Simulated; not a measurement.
# In3Sb: densities and their differences

Aim: see in In3Sb how the density differs from that of free atoms, which states sit where, where an added electron goes, where a hole goes and how expansion changes the bonding charge. The geometry is as listed and is not relaxed.

Method: DFT r2SCAN, scalar-relativistic, plane waves, PAW.

**1. The system as given**

Symmetry: Pm-3m, No. 221, cubic system. The conventional cell has a = 4.837 Å, b = 4.837 Å, c = 4.837 Å, α = 90.00°, β = 90.00°, γ = 90.00°. In (site symmetry 4/mmm) is surrounded by 8 In at 3.42 Å and 4 Sb at 3.42 Å. Sb (site symmetry m-3m) has 12 In at 3.42 Å as nearest neighbours.

Coordinates:

```cif
data_structure
_symmetry_space_group_name_H-M 'P 1'
_symmetry_Int_Tables_number 1
_cell_length_a 4.8370
_cell_length_b 4.8370
_cell_length_c 4.8370
_cell_angle_alpha 90.000
_cell_angle_beta 90.000
_cell_angle_gamma 90.000
_cell_volume 113.17
loop_
_atom_site_label
_atom_site_type_symbol
_atom_site_fract_x
_atom_site_fract_y
_atom_site_fract_z
_atom_site_occupancy
In1 In 0.50000 0.50000 0.00000 1
In2 In 0.50000 0.00000 0.50000 1
In3 In 0.00000 0.50000 0.50000 1
Sb1 Sb 0.00000 0.00000 0.00000 1
```

The structure comes from the Materials Project (structure only).

**2. Self-consistent density**

input.yaml reads:

```yaml
crystal:
  lattice:
    - [4.836962, 0.0, 0.0]
    - [0.0, 4.836962, 0.0]
    - [0.0, 0.0, 4.836962]
  atoms:
    - { symbol: In, position: [0.5, 0.5, 0.0] }
    - { symbol: In, position: [0.5, 0.0, 0.5] }
    - { symbol: In, position: [0.0, 0.5, 0.5] }
    - { symbol: Sb, position: [0.0, 0.0, 0.0] }
basis:
  ecutwfc: 500
  fft_grid_basis: typed
kpoints:
  mp_grid: { grid: [8, 8, 8] }
hamiltonian:
  xc: r2scan
scf:
  occupations: { method: gaussian, width: 0.05 }
output:
  forces: true
  stress: true
  eigenvalues: true
  bader: true
  write_density: true
  volumetric_format: npy
  elf: true
```

Command:

```
$ dft run input.yaml --threads 1 --pin off --max-ram 2560MiB --backend cpu --events-out ev --progress --plain --runs-dir out
```

The program printed, shortened:

```text
Warning: RAYON_NUM_THREADS=1 ignored (pool sized by the plan → 1); use --threads N
[...]
Pseudopotentials: kind: paw
Pseudopotential: In, paw, valence charge 13, recommended cutoff 500 eV (meta_gga), In.paw
Pseudopotential: Sb, paw, valence charge 15, recommended cutoff 500 eV (meta_gga), Sb.paw
Functional definition: r2SCAN
[...]
Crystal: 4 atoms, lattice volume = 113.167 Å³
Basis set: ecut = 500 eV, 2897 PW (Γ), exchange–correlation on 144×144×144 points (64 copies of the dense FFT grid, shifted against one another)
Bands: 33, of which v1, the nominal top of the filled ones, is band 27 counted from 1 (26 counted from 0)
Symmetry: 48 space group operations
Space group: Pm-3m (ITA 221), of the structure as read, at distance tolerance 4.8e-5 Å
k-points: 35 of 512
[...]
SCF iter   1: F=—  HF=-23334.339068 eV  |F-HF|=—  |Δ(HF+E_count)|=         —  Δρ=7.02e-3  dr2=3.26e-2  dr2_τ=1.84e-3  ethr=1.77e-3  ⟨swp⟩=7.8  Hψ=5354  notcnv=0  defer=2
[...]
SCF iter   8: F=-23334.350576 eV  HF=-23334.350576 eV  |F-HF|=1.50e-8  |Δ(HF+E_count)|=   1.66e-7  Δρ=2.97e-6  dr2=1.44e-8  dr2_τ=7.19e-11  ethr=1.85e-10  ⟨swp⟩=9.7  Hψ=4937  notcnv=0
[...]
SCF converged after 8 iterations
Free energy (F): -23334.350576 eV
[...]
E sigma→0 (E₀):  -23334.348283 eV
Entropy (-TS):   -0.004587 eV (-1.147 meV/atom)
Fermi energy:    9.436604 eV
[...]
--- Forces (eV/Å), atoms counted from 1 ---
  atom   1  In     0.00000000     0.00000000     0.00000000
  atom   2  In    -0.00000000    -0.00000000    -0.00000000
  atom   3  In     0.00000000    -0.00000000     0.00000000
  atom   4  Sb    -0.00000000     0.00000000    -0.00000000
[...]
--- Stress (GPa, compression-positive) ---
       -1.468649      -0.000000       0.000000
        0.000000      -1.468649       0.000000
        0.000000       0.000000      -1.468649
  P = ⅓ Tr σ = -1.4686 GPa (-14.686 kbar)
--- Band table (eV; the first three rows and the last of 35) ---
[...]
--- Bader charges: 4 sites ---
  site symbol  charge [e]  shift [e]
     0     In      0.1824     0.0000
     1     In      0.1824     0.0000
     2     In      0.1824     0.0000
     3     Sb     -0.5472     0.0000
  estimated error of the sums over rays = 2.9e-4 e
```

Run time: 28 s. Hardware: 1 thread of Intel Xeon Platinum 8488C (Sapphire Rapids), shared host; peak memory 0.68 GiB.

**3. The fields of the base run**

Density in a lattice plane of the grid's cell (edges 4.84 and 4.84 Å, at 0.000 of the third edge), which holds In and Sb.

Ten even steps from '0' (0.04 e/Å³) to '9' (23.14 e/Å³):
```
752100000000000000000125
221000000000000000000012
000000000000000000000000
000000000000000000000000
000000000000000000000000
000000000000000000000000
000000000000000000000000
000000000011211000000000
000000000123432100000000
000000000124542100000000
000000000123432100000000
000000000011211000000000
000000000000000000000000
000000000000000000000000
000000000000000000000000
000000000000000000000000
000000000000000000000000
221000000000000000000012
752100000000000000000125
973100000000000000000137
```
Columns run along the first of these edges and rows up along the second, over one cell in 24 and 20 even steps from the bottom left corner. Atoms in the plane (fractional): In at (0.50, 0.50), Sb at (0.00, 0.00).

ELF in the same plane.

Ten even steps from '0' (0.00) to '9' (0.51):
```
001368997421112479986310
113578996421112469987531
556789985332223358998765
778899865444444456899887
999998654444444445689999
999876544455555444567899
665544444555455544444556
222334445531113554443322
111234455310001355443211
111234455200000255443211
111234455310001355443211
222334445531113554443322
665544444555455544444556
999876544455555444567899
999998654444444445689999
778899865444444456899887
556789985332223358998765
113578996421112469987531
001368997421112479986310
000257997421112479975200
```
Columns run along the first of these edges and rows up along the second, over one cell in 24 and 20 even steps from the bottom left corner. Atoms in the plane (fractional): In at (0.50, 0.50), Sb at (0.00, 0.00).

Both are smooth fields of the valence electrons: close to the nuclei they are not physical.

The highest ELF values outside the cores: 0.53 beside Sb, off the lines to its neighbours, 1.4 Å from Sb.

The reference for the deformation density is the superposition of neutral spherical atoms (taken from a run stopped after its first cycle, not shown).

Deformation density: the crystal less neutral atoms. These are valence pseudo-densities (PAW): inside the atomic spheres they are not the true ones.

Deformation density in a lattice plane of the grid's cell (edges 4.84 and 4.84 Å, at 0.000 of the third edge), which holds In and Sb.

Values in 10⁻³ e/Å³, 12 rows by 12 columns:
```
 18.76 -13.22 -16.49   3.64   4.53  -2.22  -5.66  -2.22   4.53   3.64 -16.49 -13.22
-24.90 -16.49   4.23  13.73   8.61  -1.50  -6.08  -1.50   8.61  13.73   4.23 -16.49
 -2.18   3.64  13.73  15.48   5.77  -8.90 -15.87  -8.90   5.77  15.48  13.73   3.64
  1.93   4.53   8.61   5.77 -10.35 -26.51 -28.48 -26.51 -10.35   5.77   8.61   4.53
 -3.11  -2.22  -1.50  -8.90 -26.51   2  37.74   2 -26.51  -8.90  -1.50  -2.22
 -6.03  -5.66  -6.08 -15.87 -28.48  37.74 100.52  37.74 -28.48 -15.87  -6.08  -5.66
 -3.11  -2.22  -1.50  -8.90 -26.51   2  37.74   2 -26.51  -8.90  -1.50  -2.22
  1.93   4.53   8.61   5.77 -10.35 -26.51 -28.48 -26.51 -10.35   5.77   8.61   4.53
 -2.18   3.64  13.73  15.48   5.77  -8.90 -15.87  -8.90   5.77  15.48  13.73   3.64
-24.90 -16.49   4.23  13.73   8.61  -1.50  -6.08  -1.50   8.61  13.73   4.23 -16.49
 18.76 -13.22 -16.49   3.64   4.53  -2.22  -5.66  -2.22   4.53   3.64 -16.49 -13.22
 80.38  18.76 -24.90  -2.18   1.93  -3.11  -6.03  -3.11   1.93  -2.18 -24.90  18.76
```
Columns run along the first of these edges and rows up along the second, over one cell in 12 and 12 even steps from the bottom left corner. Atoms in the plane (fractional): In at (0.50, 0.50), Sb at (0.00, 0.00).

**Describe the bonding charge.**

In–Sb (3.42 Å): Δρ is +0.02 e/Å³ at the midpoint.
Outside the cores the largest gain is 0.02 e/Å³, 1.6 Å from an Sb nucleus, and the largest loss 0.03 e/Å³, at the edge of the In core regions.
The rearranged charge, half the integral of |Δρ|, is about 0.14 e an atom.
Bader charges: In +0.18 and Sb −0.55 e.

**Does the calculation give a gap?**

It is a metal at this level of theory.

**4. Densities by energy window**

The windows are set from the levels of the base run, in eV from its Fermi level.

Changes to input.yaml since step 2:

```diff
@@ -19,9 +19,28 @@
   occupations: { method: gaussian, width: 0.05 }
+  n_extra_bands: 6
 output:
   forces: true
-  stress: true
+  stress: false
   eigenvalues: true
-  bader: true
-  write_density: true
+  bader: false
+  write_density: false
   volumetric_format: npy
-  elf: true
+  band_densities:
+    - { e_range: [-0.25, 0.25] }
+    - { e_range: [-1.2, 0.0] }
+    - { e_range: [0.0, 1.2] }
+    - { e_range: [-7.8, -5.19] }
+    - { e_range: [-5.19, -2.59] }
+    - { e_range: [-10.85, -8.72] }
+    - { e_range: [-15.29, -14.81] }
+  dos:
+    e_range: [-30, 8]
+    de: 0.02
+    method: { smearing: { sigma: 0.03, scheme: gaussian } }
+    projected: { site_lists: { In: [In], Sb: [Sb] } }
+checkpoint:
+  read: start.run
+  write: ck
+  compress: false
+  write_wavefunctions: false
+  write_every: 100000
```

Command:

```
$ dft run input.yaml --threads 1 --pin off --max-ram 2560MiB --backend cpu --events-out ev --progress --plain --runs-dir out
```

The program printed, shortened:

```text
Warning: RAYON_NUM_THREADS=1 ignored (pool sized by the plan → 1); use --threads N
scf.n_extra_bands = 6 over 27 filled bands (N_el = 54.0): the run solves 33 bands
[...]
[... 4 set-up lines as earlier in the session ...]
[...]
Crystal: 4 atoms, lattice volume = 113.167 Å³
Basis set: ecut = 500 eV, 2897 PW (Γ), exchange–correlation on 144×144×144 points (64 copies of the dense FFT grid, shifted against one another)
Bands: 33, of which v1, the nominal top of the filled ones, is band 27 counted from 1 (26 counted from 0)
[... 2 set-up lines as earlier in the session ...]
k-points: 35 of 512
[...]
--- Forces (eV/Å), atoms counted from 1 ---
  atom   1  In     0.00000000    -0.00000000     0.00000000
  atom   2  In    -0.00000000    -0.00000000    -0.00000000
  atom   3  In     0.00000000    -0.00000000    -0.00000000
  atom   4  Sb     0.00000000     0.00000000     0.00000000
[...]
--- Band table (eV; the first three rows and the last of 35) ---
[...]
--- Band densities, each state counted as filled ---
  window                                       electrons  max residual (eV)  cut levels
  e_range: [-0.25, 0.25]                        1.007812             4.5e-4           0
  e_range: [-1.2, 0]                            2.636719             2.3e-6           0
  e_range: [0, 1.2]                             1.867188             4.5e-4           0
  e_range: [-7.8, -5.19]                        2.886719             2.2e-6           0
  e_range: [-5.19, -2.59]                       3.660156             2.2e-6           0
  e_range: [-10.85, -8.72]                      2.000000             8.5e-7           0
  e_range: [-15.29, -14.81]                    30.000000             2.3e-6           0
```

Run time: 8.5 s. Hardware: 1 thread of Intel Xeon Platinum 8488C (Sapphire Rapids), shared host; peak memory 0.67 GiB.

```
window (eV from the Fermi level)                                        what it holds  electrons a cell                        main Löwdin character
             −15.29 to −14.81 eV  a separate group of bands (semicore or deep states)             30.00                            In 4d (over 95 %)
                −10.8 to −8.7 eV                            a separate group of bands              2.00  Sb 5s (60 %), In 5p (30 %) and In 5s (10 %)
                 −7.8 to −5.2 eV         the lower third of the occupied valence band              2.89  In 5s (45 %), In 5p (30 %) and Sb 5p (15 %)
                 −5.2 to −2.6 eV        the middle third of the occupied valence band              3.66  In 5s (45 %), In 5p (35 %) and Sb 5p (20 %)
                  −1.2 to 0.0 eV         the filled states just under the Fermi level              2.64  Sb 5p (40 %), In 5p (30 %) and In 5s (25 %)
               −0.25 to +0.25 eV                        the states at the Fermi level              1.01  Sb 5p (40 %), In 5p (30 %) and In 5s (25 %)
                  0.0 to +1.2 eV           the empty states just over the Fermi level              1.87  In 5p (50 %), Sb 5p (25 %) and In 5s (20 %)
```

Density of the states at the Fermi level, scaled to one electron a cell, in a lattice plane of the grid's cell (edges 4.84 and 4.84 Å, at 0.000 of the third edge), which holds In and Sb.

Ten even steps from '0' (1.91 × 10⁻³ per Å³) to '9' (48.16 × 10⁻³ per Å³):
```
752245421000000012454225
222354321000000012345322
334554221000000012245543
555443211000000011234455
443322111111111111122334
222211111111111111111222
111110111111111111101111
000000111111011111100000
000000111110001111100000
000000111100000111100000
000000111110001111100000
000000111111011111100000
111110111111111111101111
222211111111111111111222
443322111111111111122334
555443211000000011234455
334554221000000012245543
222354321000000012345322
752245421000000012454225
973245421000000012454237
```
Columns run along the first of these edges and rows up along the second, over one cell in 24 and 20 even steps from the bottom left corner. Atoms in the plane (fractional): In at (0.50, 0.50), Sb at (0.00, 0.00).

Projected on a minimal set of atomic orbitals (Löwdin), they are Sb 5p (40 %), In 5p (30 %) and In 5s (25 %). In space (atomic cells sized by Bader volumes) the density divides as In about 60 % and Sb about 40 %. 

(Part 1 of 2 ends here.)
